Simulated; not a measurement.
# CH7AlOSi: one molecule under many settings

How do the results and run time of CH7AlOSi respond when the settings are drawn wide?

Method: the settings change from run to run; program: unnamed code, Gaussian basis.

## 1. The relaxed structure

An earlier PBE0-D4 in a triple-zeta def2 set relaxation fixed the geometry.

SMILES `[CH3][Al]([OH])[SiH3]`, 11 atoms, charge 0, spin multiplicity 1.

Atoms are counted from 1 here; the program's logs count them from 0.

Bond lengths: C1–Al2 1.943 Å, C1–H5 1.093 Å, C1–H6 1.095 Å, C1–H7 1.095 Å, Al2–O3 1.702 Å, Al2–Si4 2.461 Å, O3–H8 0.956 Å, Si4–H9 1.493 Å, Si4–H10 1.493 Å, Si4–H11 1.492 Å. Angles: Al2–C1–H5 111.6°, Al2–C1–H6 111.2°, Al2–C1–H7 111.1°, H5–C1–H6 108.2°, H5–C1–H7 108.1°, H6–C1–H7 106.5°, C1–Al2–O3 117.0°, C1–Al2–Si4 124.3°, O3–Al2–Si4 118.7°, Al2–O3–H8 122.9°, Al2–Si4–H9 111.6°, Al2–Si4–H10 111.5°, Al2–Si4–H11 112.7°, H9–Si4–H10 106.5°, H9–Si4–H11 107.1°, H10–Si4–H11 107.0°.

## 2. wB97/def2-TZVPD

File in.yaml:

```yaml
crystal:
  periodic: [false, false, false]
  atoms:
    - {symbol: C, position_ang: [0.143710, 1.954104, 0.509202]}
    - {symbol: Al, position_ang: [0.410335, 0.031327, 0.423579]}
    - {symbol: O, position_ang: [1.566356, -0.637221, 1.478736]}
    - {symbol: Si, position_ang: [-0.806484, -1.469544, -1.101117]}
    - {symbol: H, position_ang: [0.781814, 2.415466, 1.266708]}
    - {symbol: H, position_ang: [-0.897026, 2.198780, 0.744957]}
    - {symbol: H, position_ang: [0.363636, 2.425990, -0.453998]}
    - {symbol: H, position_ang: [1.764066, -1.571940, 1.506913]}
    - {symbol: H, position_ang: [-2.282724, -1.379394, -0.899147]}
    - {symbol: H, position_ang: [-0.551436, -1.122690, -2.530516]}
    - {symbol: H, position_ang: [-0.426945, -2.901779, -0.924718]}
basis:
  gaussian: {orbitals: def2-TZVPD}
hamiltonian: {xc: {name: wB97}}
output: {forces: true}
```

Command:

```console
$ dft run in.yaml --threads 2 --pin off --events-out ev --progress --plain --max-ram 4352MiB
```

The program printed, shortened:

```text
Functional definition: wB97
  name "wB97"
  cite "Chai & Head-Gordon, J. Chem. Phys. 128, 084106 (2008) doi:10.1063/1.2834918"
  cite "Becke, J. Chem. Phys. 107, 8554 (1997) doi:10.1063/1.475007"
[...]
  # The coefficients of nought are those of the uniform gas.
[...]
      + integral(e_c_pw_opposite_spin*poly(b97_u_opposite, 1, cos1, cos2, cos3, cos4))
1254 factors; their error is unknown
643 factors; integrals over basis functions are off by at most 1.8e-5 eV
[...]
mean field -17675.16930777 eV, -649.5504914007 hartree, gradient 4.8e-5 eV, S^2 0.000000; 0 other end points of the search recorded, 0 dependent functions left out
[...]
reference -17675.16929186 eV, -649.5504908159 hartree; 24, 24 occupied and 202, 202 virtual orbitals, 1254 factors
Total energy: -17675.16929186 eV, -649.5504908159 hartree
Atom 0 at     0.143710     1.954104     0.509202 Å, force     0.014727    -0.092145    -0.003898 eV/Å
Atom 1 at     0.410335     0.031327     0.423579 Å, force    -0.160109     0.125502    -0.140005 eV/Å
Atom 2 at     1.566356    -0.637221     1.478736 Å, force     0.063198    -0.054176     0.054478 eV/Å
Atom 3 at    -0.806484    -1.469544    -1.101117 Å, force    -0.038671    -0.040301    -0.048472 eV/Å
Atom 4 at     0.781814     2.415466     1.266708 Å, force    -0.007044     0.020918    -0.003197 eV/Å
Atom 5 at    -0.897026     2.198780     0.744957 Å, force     0.001792     0.015796     0.004653 eV/Å
Atom 6 at     0.363636     2.425990    -0.453998 Å, force     0.001006     0.015043     0.005399 eV/Å
Atom 7 at     1.764066    -1.571940     1.506913 Å, force     0.058917    -0.059463     0.049397 eV/Å
Atom 8 at    -2.282724    -1.379394    -0.899147 Å, force     0.080410     0.001415    -0.000958 eV/Å
Atom 9 at    -0.551436    -1.122690    -2.530516 Å, force    -0.005311    -0.010749     0.079752 eV/Å
Atom 10 at    -0.426945    -2.901779    -0.924718 Å, force    -0.008914     0.078159     0.002851 eV/Å
Dipole moment:    -0.022710    -0.034675    -0.028511 e Å
```

Wall time 10 s (2 threads of Intel Xeon Platinum 8488C, shared host); peak memory 0.54 GiB.

Largest force 0.247 eV/Å, dipole 0.24 D.

## 3. r2SCAN/def2-SVPD

This run has multiplicity 3, atoms shaken by 0.03 Å, rVV10 dispersion.

File in.yaml:

```yaml
crystal:
  periodic: [false, false, false]
  atoms:
    - {symbol: C, position_ang: [0.176119, 1.977088, 0.501542]}
    - {symbol: Al, position_ang: [0.384790, 0.013536, 0.482380]}
    - {symbol: O, position_ang: [1.548411, -0.634642, 1.538187]}
    - {symbol: Si, position_ang: [-0.830068, -1.448154, -1.112810]}
    - {symbol: H, position_ang: [0.806384, 2.440968, 1.244225]}
    - {symbol: H, position_ang: [-0.916424, 2.134460, 0.781838]}
    - {symbol: H, position_ang: [0.326222, 2.405921, -0.473678]}
    - {symbol: H, position_ang: [1.754236, -1.551834, 1.530259]}
    - {symbol: H, position_ang: [-2.270152, -1.443789, -0.892830]}
    - {symbol: H, position_ang: [-0.549915, -1.126233, -2.535040]}
    - {symbol: H, position_ang: [-0.486910, -2.956603, -0.895720]}
basis:
  gaussian: {orbitals: def2-SVPD}
magnetization: {spin_polarized: true, initial_magnetization: 2}
hamiltonian: {xc: {name: r2SCAN}, dispersion: rvv10}
```

The command is unchanged.

The program printed, shortened:

```text
Functional definition: r2SCAN+rVV10
  name "r2SCAN+rVV10"
  cite "Furness, Kaplan, Ning, Perdew & Sun, J. Phys. Chem. Lett. 11, 8208 (2020) doi:10.1021/acs.jpclett.0c02405"
  cite "Furness, Kaplan, Ning, Perdew & Sun, J. Phys. Chem. Lett. 11, 9248 (2020) doi:10.1021/acs.jpclett.0c03077"
  cite "Vydrov & Van Voorhis, J. Chem. Phys. 133, 244103 (2010) doi:10.1063/1.3521275"
  cite "Sabatini, Gorni & de Gironcoli, Phys. Rev. B 87, 041108(R) (2013) doi:10.1103/PhysRevB.87.041108"
  cite "Ning et al., Phys. Rev. B 106, 075422 (2022) doi:10.1103/PhysRevB.106.075422"
  parent "r2scan"
[...]
1259 factors; their error is unknown
[...]
mean field -17658.18013729 eV, -648.9261509012 hartree, gradient 7.1e-5 eV, S^2 2.005891; 3 other end points of the search recorded, 0 dependent functions left out
reference -17658.18015936 eV, -648.9261517122 hartree; 25, 23 occupied and 122, 124 virtual orbitals, 1259 factors
Total energy: -17658.18015936 eV, -648.9261517122 hartree
```

Run time: 13 s. Hardware: 2 threads of Intel Xeon Platinum 8488C, shared host.

⟨S²⟩ 2.006.

## 4. PBE/def2-SVPD

Set apart from the defaults: atoms shaken by 0.15 Å, D4 dispersion, relativity set to none, the search for lower states set to full.

File in.yaml:

```yaml
crystal:
  periodic: [false, false, false]
  atoms:
    - {symbol: C, position_ang: [0.372121, 2.202698, 0.438766]}
    - {symbol: Al, position_ang: [0.635046, 0.197902, 0.414413]}
    - {symbol: O, position_ang: [1.541526, -0.684758, 1.248127]}
    - {symbol: Si, position_ang: [-0.708287, -1.408806, -1.083451]}
    - {symbol: H, position_ang: [0.661822, 2.294711, 1.139563]}
    - {symbol: H, position_ang: [-0.947238, 2.066055, 0.700063]}
    - {symbol: H, position_ang: [0.028259, 2.532214, -0.451030]}
    - {symbol: H, position_ang: [1.524280, -1.440769, 1.746885]}
    - {symbol: H, position_ang: [-1.825025, -1.379284, -0.727817]}
    - {symbol: H, position_ang: [-0.663329, -1.261338, -2.504897]}
    - {symbol: H, position_ang: [-0.511635, -3.003227, -0.815884]}
basis:
  gaussian: {orbitals: def2-SVPD}
hamiltonian: {xc: {name: PBE}, dispersion: d4, pseudopotentials: {relativity: none}}
scf: {lower_state_search: full}
```

Launched as before.

The program printed:

```text
Functional definition: PBE
  name "PBE"
  cite "Perdew, Burke & Ernzerhof, Phys. Rev. Lett. 77, 3865 (1996) doi:10.1103/PhysRevLett.77.3865"
  parent pbe
  parameter kappa = 0.804
  parameter beta = 0.06672455060314922
  exchange = pbe_x(kappa = kappa, mu = beta*pi^2/3)
  correlation = pbe_c(beta = beta)
1259 factors; their error is unknown
mean field evaluation 1: about -17627.2438 eV, gradient 9.6e1 eV
mean field evaluation 2: about -17554.2019 eV, gradient 1.9e2 eV
mean field evaluation 4: about -17645.9627 eV, gradient 2.3e1 eV
mean field evaluation 8: about -17647.2646 eV, gradient 3.0e-1 eV
mean field evaluation 16: about -17647.2099 eV, gradient 2.3e-4 eV
mean field evaluation 32: about -17611.3532 eV, gradient 7.8e1 eV
mean field -17647.20992005 eV, -648.5230028532 hartree, gradient 2.5e-5 eV, S^2 0.000000; 0 other end points of the search recorded, 0 dependent functions left out
reference -17647.20998198 eV, -648.5230051291 hartree; 24, 24 occupied and 123, 123 virtual orbitals, 1259 factors
Total energy: -17647.40746159 eV, -648.5302623709 hartree
```

It took 2.2 s on 2 threads of Intel Xeon Platinum 8488C, shared host.

## 5. PBE-QIDH/pcseg-2

Options: a point charge of 0.50 e beside it, relativity set to scalar.

File in.yaml:

```yaml
crystal:
  periodic: [false, false, false]
  atoms:
    - {symbol: C, position_ang: [0.143710, 1.954104, 0.509202]}
    - {symbol: Al, position_ang: [0.410335, 0.031327, 0.423579]}
    - {symbol: O, position_ang: [1.566356, -0.637221, 1.478736]}
    - {symbol: Si, position_ang: [-0.806484, -1.469544, -1.101117]}
    - {symbol: H, position_ang: [0.781814, 2.415466, 1.266708]}
    - {symbol: H, position_ang: [-0.897026, 2.198780, 0.744957]}
    - {symbol: H, position_ang: [0.363636, 2.425990, -0.453998]}
    - {symbol: H, position_ang: [1.764066, -1.571940, 1.506913]}
    - {symbol: H, position_ang: [-2.282724, -1.379394, -0.899147]}
    - {symbol: H, position_ang: [-0.551436, -1.122690, -2.530516]}
    - {symbol: H, position_ang: [-0.426945, -2.901779, -0.924718]}
basis:
  gaussian: {orbitals: pcseg-2, point_charges: [{charge: 0.50, position_ang: [4.823, -0.776, -0.671]}]}
hamiltonian: {xc: {name: PBE-QIDH}, pseudopotentials: {relativity: scalar}}
```

Launched as before.

The program printed, shortened:

```text
Functional definition: PBE-QIDH
  name "PBE-QIDH"
  cite "Brémond, Sancho-García, Pérez-Jiménez & Adamo, J. Chem. Phys. 141, 031101 (2014) doi:10.1063/1.4890314"
  cite "Perdew, Burke & Ernzerhof, Phys. Rev. Lett. 77, 3865 (1996) doi:10.1103/PhysRevLett.77.3865"
[...]
1335 factors; integrals over basis functions are off by at most 1.2e-3 eV
[...]
mean field -17682.09429165 eV, -649.8049798641 hartree, gradient 9.2e-6 eV, S^2 0.000000; 0 other end points of the search recorded, 0 dependent functions left out
12 core orbitals not correlated: weight in the atoms' cores, before any rotation towards them, 1.000 or more for the frozen orbitals, at most 0.000 for the correlated occupied ones
reference -17682.09431154 eV, -649.8049805951 hartree; 12, 12 occupied and 202, 202 virtual orbitals, 1335 factors
second order -18.91330162 eV of doubles, -0.00000000 eV of singles
Total energy: -17688.39874541 eV, -650.0366642666 hartree
Relativity: scalar
```

Wall time 6 s (2 threads of Intel Xeon Platinum 8488C, shared host); peak memory 0.49 GiB.

## 6. B3LYP/x2c-TZVPPall

Set apart from the defaults: unrestricted orbitals, atoms shaken by 0.15 Å, relativity set to none, the search for lower states set to full.

File in.yaml:

```yaml
crystal:
  periodic: [false, false, false]
  atoms:
    - {symbol: C, position_ang: [0.102563, 2.004861, 0.229037]}
    - {symbol: Al, position_ang: [0.614652, 0.176721, 0.341894]}
    - {symbol: O, position_ang: [1.525350, -0.257456, 1.398495]}
    - {symbol: Si, position_ang: [-0.960445, -1.193442, -1.125440]}
    - {symbol: H, position_ang: [0.730386, 2.362599, 1.204466]}
    - {symbol: H, position_ang: [-0.831887, 2.068975, 0.738350]}
    - {symbol: H, position_ang: [0.457927, 2.420942, -0.373942]}
    - {symbol: H, position_ang: [1.593107, -1.519797, 1.630636]}
    - {symbol: H, position_ang: [-2.569679, -1.390537, -0.858235]}
    - {symbol: H, position_ang: [-0.311002, -1.158380, -2.405935]}
    - {symbol: H, position_ang: [-0.269676, -2.771478, -1.377056]}
basis:
  gaussian: {orbitals: x2c-TZVPPall}
magnetization: {spin_polarized: true, initial_magnetization: 0}
hamiltonian: {xc: {name: B3LYP}, pseudopotentials: {relativity: none}}
scf: {lower_state_search: full}
```

Same command.

The program printed, shortened:

```text
Functional definition: B3LYP
  name "B3LYP"
  cite "Stephens, Devlin, Chabalowski & Frisch, J. Phys. Chem. 98, 11623 (1994) doi:10.1021/j100096a001"
  cite "Becke, Phys. Rev. A 38, 3098 (1988) doi:10.1103/PhysRevA.38.3098"
  cite "Lee, Yang & Parr, Phys. Rev. B 37, 785 (1988) doi:10.1103/PhysRevB.37.785"
  cite "Vosko, Wilk & Nusair, Can. J. Phys. 58, 1200 (1980) doi:10.1139/p80-159"
[...]
1332 factors; their error is unknown
[...]
mean field -17666.81421933 eV, -649.2434475637 hartree, gradient 2.4e-5 eV, S^2 0.000000; 0 other end points of the search recorded, 0 dependent functions left out
reference -17666.81452285 eV, -649.2434587178 hartree; 24, 24 occupied and 220, 220 virtual orbitals, 1332 factors
WARN: the results are in doubt because the basis set is contracted for relativity, which is off
Total energy: -17666.81452285 eV, -649.2434587178 hartree
In doubt: the basis set is contracted for relativity, which is off
```

It took 12 s on 2 threads of Intel Xeon Platinum 8488C, shared host; peak memory 1 GiB.

⟨S²⟩ 0.000. The log holds a warning on this run.

[end of part 1 of 2]
